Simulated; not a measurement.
This script for a check of PAW against all-electron LAPW of AgSbSeS, space group P4/mmm with the program through its Python package holds a mistake.

`paw_lapw_agsbses.py`:
```python
# -*- coding: utf-8 -*-
from dataclasses import dataclass

import dft as az
import numpy as np


@dataclass(frozen=True)
class RunConfig:
    xc: str = "lda"
    kgrid: tuple[int, ...] = (6, 6, 4)
    filling: str = "fixed"


opts = RunConfig()


def count_gap(report):
    # lowest empty less highest filled band, counting bands; zero where they overlap
    return max(report.get("gap_by_band_count_ev") or 0.0, 0.0)

xtal = (
    az.Lattice.from_parameters(3.953368, 3.953368, 5.781907, alpha=90.0, beta=90.0, gamma=90.0)
    .atom("Ag", (0.0, 0.0, 0.0))
    .atom("Sb", (0.5, 0.5, 0.5))
    .atom("Se", (0.5, 0.5, 0.0))
    .atom("S", (0.0, 0.0, 0.5))
)

job = xtal.calculation()
job = job.functional(opts.xc).kpoints(*opts.kgrid)
job = job.occupations(opts.filling)
job = job.stress()
job = job.forces()
job = job.band_table()
variants = {
    "PAW": job.pseudopotentials("paw"),
    "LAPW": job.pseudopotentials("all_electron", lapw=True),
}
rows = []
for label, variant in variants.items():
    summary = variant.run(threads=1, backend="cpu").report
    levels = np.array(summary["eigenvalues_ev"][0]) - summary["fermi_energy_ev"]
    print(label, "levels at the first k-point near E_F:", np.round(levels[np.abs(levels) < 5], 3))
    rows.append((label, summary["n_electrons"], np.trace(summary["stress_gpa"]) / 3, float(np.abs(summary["forces_ev_ang"]).max()), count_gap(summary)))
print("     treatment  electrons in bands           P GPa  max force component eV/A  gap by band count eV")
for row in rows:
    print(f"{str(row[0]):>14s}  {row[1]:18.1f}  {row[2]:14.3f}  {row[3]:24.4f}  {row[4]:20.3f}")
```

```console
$ python paw_lapw_agsbses.py
DeckWarning: basis.ecutwfc = 420 eV, auto-derived from the records' recommended cutoffs: set by Ag (normal level)
RunWarning: iter 1: σ=0 fill of 28 bands saw a band overlap (occupied 10.0698 eV > unoccupied 9.6541 eV) — on an unconverged iterate often a transient of an unconverged empty band; one that stands at [...]
RunWarning: the bands overlap at the fill by count (28 filled at each k-point of a channel): the highest filled level, 10.131635 eV at k-index 8, stands 0.5608 eV over the lowest empty one, 9.570873 [...]
PAW levels at the first k-point near E_F: [-4.425 -4.425 -4.015 -3.759 -3.589 -3.589 -3.461 -2.009 -1.503 -1.503
  0.754  3.13   3.784  3.784  4.489]
LAPW levels at the first k-point near E_F: [-4.425 -4.425 -4.017 -3.761 -3.591 -3.591 -3.463 -2.01  -1.505 -1.505
  0.753  3.133  3.784  3.784  4.488]
     treatment  electrons in bands           P GPa  max force component eV/A  gap by band count eV
           PAW                56.0          -5.766                    0.0000                 0.000
          LAPW                90.0          -5.750                    0.0000                 0.000
```
(Warnings from the package without file and line, shortened, repeats left out.)

The script ran to its end, but the result can't be trusted. Why?

The fault: fixed occupations, though the bands overlap at this level of theory. Mended:

```diff
--- before
+++ after
@@ -11,3 +11,4 @@
     kgrid: tuple[int, ...] = (6, 6, 4)
-    filling: str = "fixed"
+    filling: str = "fermi_dirac"
+    smearing_width: float = 0.1
 
@@ -31,3 +32,3 @@
 job = job.functional(opts.xc).kpoints(*opts.kgrid)
-job = job.occupations(opts.filling)
+job = job.occupations(opts.filling, width=opts.smearing_width)
 job = job.stress()
```

After the fix:

```console
$ python paw_lapw_agsbses.py
DeckWarning: basis.ecutwfc = 420 eV, auto-derived from the records' recommended cutoffs: set by Ag (normal level)
PAW levels at the first k-point near E_F: [-4.127 -4.127 -3.887 -3.643 -3.436 -3.436 -3.296 -1.753 -1.353 -1.353
  0.928  3.424  4.102  4.102  4.751]
LAPW levels at the first k-point near E_F: [-4.127 -4.127 -3.889 -3.645 -3.44  -3.44  -3.299 -1.755 -1.355 -1.355
  0.927  3.426  4.102  4.102  4.749]
     treatment  electrons in bands           P GPa  max force component eV/A  gap by band count eV
           PAW                56.0          -5.792                    0.0000                 0.000
          LAPW                90.0          -5.777                    0.0000                 0.000
```
(Warnings from the package without file and line.)

Reading the output:
- The computed bands are complete only to about 5.1 eV above the Fermi level.
- The mesh is modest for a metal, so energies can be off by several to tens of meV an atom and pressures by half a GPa or more; differences at equal mesh fare better.
- A gap by band count of zero or less means overlapping bands, a metal.
- At these settings the cell as given stands under about -6 GPa, so it isn't at this functional's equilibrium volume.
- This cell is a computed structure, which may not be the phase found in nature.
- Levels are Kohn-Sham eigenvalues on this mesh, without spin-orbit coupling.
- Pressure is positive in compression; the treatments may keep other shells as core, so totals and counts of electrons can differ.
- Wall time of the script: 20 s on 1 thread of AMD EPYC 9R45 96-Core Processor (Zen 5), on a shared host, peak memory 0.81 GiB.
